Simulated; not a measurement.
## Molecular dynamics of Al$_{2}$ZnTe$_{4}$

input.yaml

```yaml
crystal:
  lattice:
    - [6.106969, 0.0, 0.0]
    - [0.0, 6.106969, 0.0]
    - [0.0, 0.0, 12.438975]
  atoms:
    - { symbol: Al, position: [0.0, 0.0, 0.5] }
    - { symbol: Al, position: [0.0, 0.5, 0.25] }
    - { symbol: Zn, position: [0.0, 0.0, 0.0] }
    - { symbol: Te, position: [0.25, 0.25, 0.125] }
    - { symbol: Te, position: [0.75, 0.25, 0.375] }
    - { symbol: Te, position: [0.25, 0.25, 0.625] }
    - { symbol: Te, position: [0.25, 0.75, 0.375] }
    - { symbol: Al, position: [0.5, 0.5, 0.0] }
    - { symbol: Al, position: [0.5, 0.0, 0.75] }
    - { symbol: Zn, position: [0.5, 0.5, 0.5] }
    - { symbol: Te, position: [0.75, 0.75, 0.625] }
    - { symbol: Te, position: [0.25, 0.75, 0.875] }
    - { symbol: Te, position: [0.75, 0.75, 0.125] }
    - { symbol: Te, position: [0.75, 0.25, 0.875] }
basis:
  ecutwfc: 420.0
kpoints:
  mp_grid: { grid: [2, 2, 1] }
hamiltonian:
  xc: pbe
scf:
  occupations: { method: fermi_dirac, width: 0.1 }
  lower_state_search: "off"
md:
  timestep: 2
  n_steps: 600
  ensemble: nvt_langevin
  temperature: 300.0
  initial_velocities: maxwell_boltzmann
  seed: 886676
  friction: 0.02
  temperature_schedule: [{ n_steps: 600, end_temperature: 900.0 }]
```

Launched with:

```bash
$ dft run input.yaml --threads 2 --pin off --max-ram 5120MiB --backend cpu --events-out ev --progress --plain --runs-dir out
```

It starts from an unrelaxed structure (largest force component 0.26 eV/Å).

Output, in part (step lines):

```
md step     0: t =     0.00 fs  T =   278.6 K (target 300.0 K)  F+E_penalty+E_count = -64633.46938841 eV  E_kin = 0.504114 eV  (8 SCF iters)
md step     1: t =     2.00 fs  T =   284.8 K (target 300.5 K)  F+E_penalty+E_count = -64633.46238662 eV  E_kin = 0.515325 eV  (8 SCF iters)
md step     2: t =     4.00 fs  T =   270.1 K (target 301.5 K)  F+E_penalty+E_count = -64633.45029728 eV  E_kin = 0.488759 eV  (8 SCF iters)
md step     3: t =     6.00 fs  T =   230.4 K (target 302.5 K)  F+E_penalty+E_count = -64633.43328611 eV  E_kin = 0.416874 eV  (8 SCF iters)
md step     4: t =     8.00 fs  T =   236.4 K (target 303.5 K)  F+E_penalty+E_count = -64633.41358926 eV  E_kin = 0.427883 eV  (8 SCF iters)
md step     5: t =    10.00 fs  T =   229.5 K (target 304.5 K)  F+E_penalty+E_count = -64633.39256743 eV  E_kin = 0.415285 eV  (5 SCF iters)
md step     6: t =    12.00 fs  T =   250.8 K (target 305.5 K)  F+E_penalty+E_count = -64633.37057293 eV  E_kin = 0.453895 eV  (5 SCF iters)
md step     7: t =    14.00 fs  T =   239.7 K (target 306.5 K)  F+E_penalty+E_count = -64633.34664343 eV  E_kin = 0.433711 eV  (5 SCF iters)
[... lines left out ...]
md step   599: t =  1198.00 fs  T =  1023.9 K (target 898.5 K)  F+E_penalty+E_count = -64632.14999112 eV  E_kin = 1.852906 eV  (6 SCF iters)
md step   600: t =  1200.00 fs  T =  1057.1 K (target 899.5 K)  F+E_penalty+E_count = -64632.13523261 eV  E_kin = 1.913029 eV  (8 SCF iters)
```

The steps, from the saved trajectory:

```
time (fs)  T (K)  potential energy less start (eV)
      0.0    279                             0.000
     40.0    194                             0.201
     80.0    263                             0.237
    120.0    281                             0.338
    160.0    258                             0.479
    200.0    376                             0.546
    240.0    431                             0.448
    280.0    476                             0.475
    320.0    560                             0.341
    360.0    448                             0.563
    400.0    405                             0.849
    440.0    464                             0.607
    480.0    417                             0.667
    520.0    444                             0.533
    560.0    758                             0.584
    600.0    760                             0.630
    640.0    480                             0.857
    680.0    370                             1.268
    720.0    506                             1.243
    760.0    510                             1.482
    800.0    776                             1.269
    840.0    679                             1.068
    880.0    658                             1.019
    920.0    767                             0.782
    960.0    897                             0.943
   1000.0    778                             1.425
   1040.0    957                             1.075
   1080.0   1036                             1.115
   1120.0    738                             1.641
   1160.0    654                             1.371
   1200.0   1057                             1.334
```

All steps were run. The schedule's set-point averaged 750 K over the second half and the system 723 K. A run of 1.2 ps of so small a system gives no equilibrium averages.

Mean squared displacements from the first frame to the last, about the centre of mass: Al 0.07 Å², Zn 0.16 Å², Te 0.11 Å².

Last frame:

```xyz
14
Lattice="6.1070 0.0000 0.0000 0.0000 6.1070 0.0000 0.0000 0.0000 12.4390" Properties=species:S:1:pos:R:3
Al -0.088 0.347 5.997
Al 0.005 3.173 2.810
Zn 0.126 -0.357 -0.289
Te 1.542 1.564 1.383
Te 4.471 1.640 4.222
Te 1.224 1.776 8.030
Te 1.465 4.605 4.305
Al 3.216 2.884 -0.189
Al 3.348 0.301 9.184
Zn 2.998 3.413 6.125
Te 4.858 4.782 7.677
Te 2.002 4.612 10.773
Te 4.569 4.821 1.566
Te 4.902 1.750 10.661
```

The run took 48 min on 2 threads of Arm Neoverse V1, with other jobs on the host, peak memory 1.1 GiB.
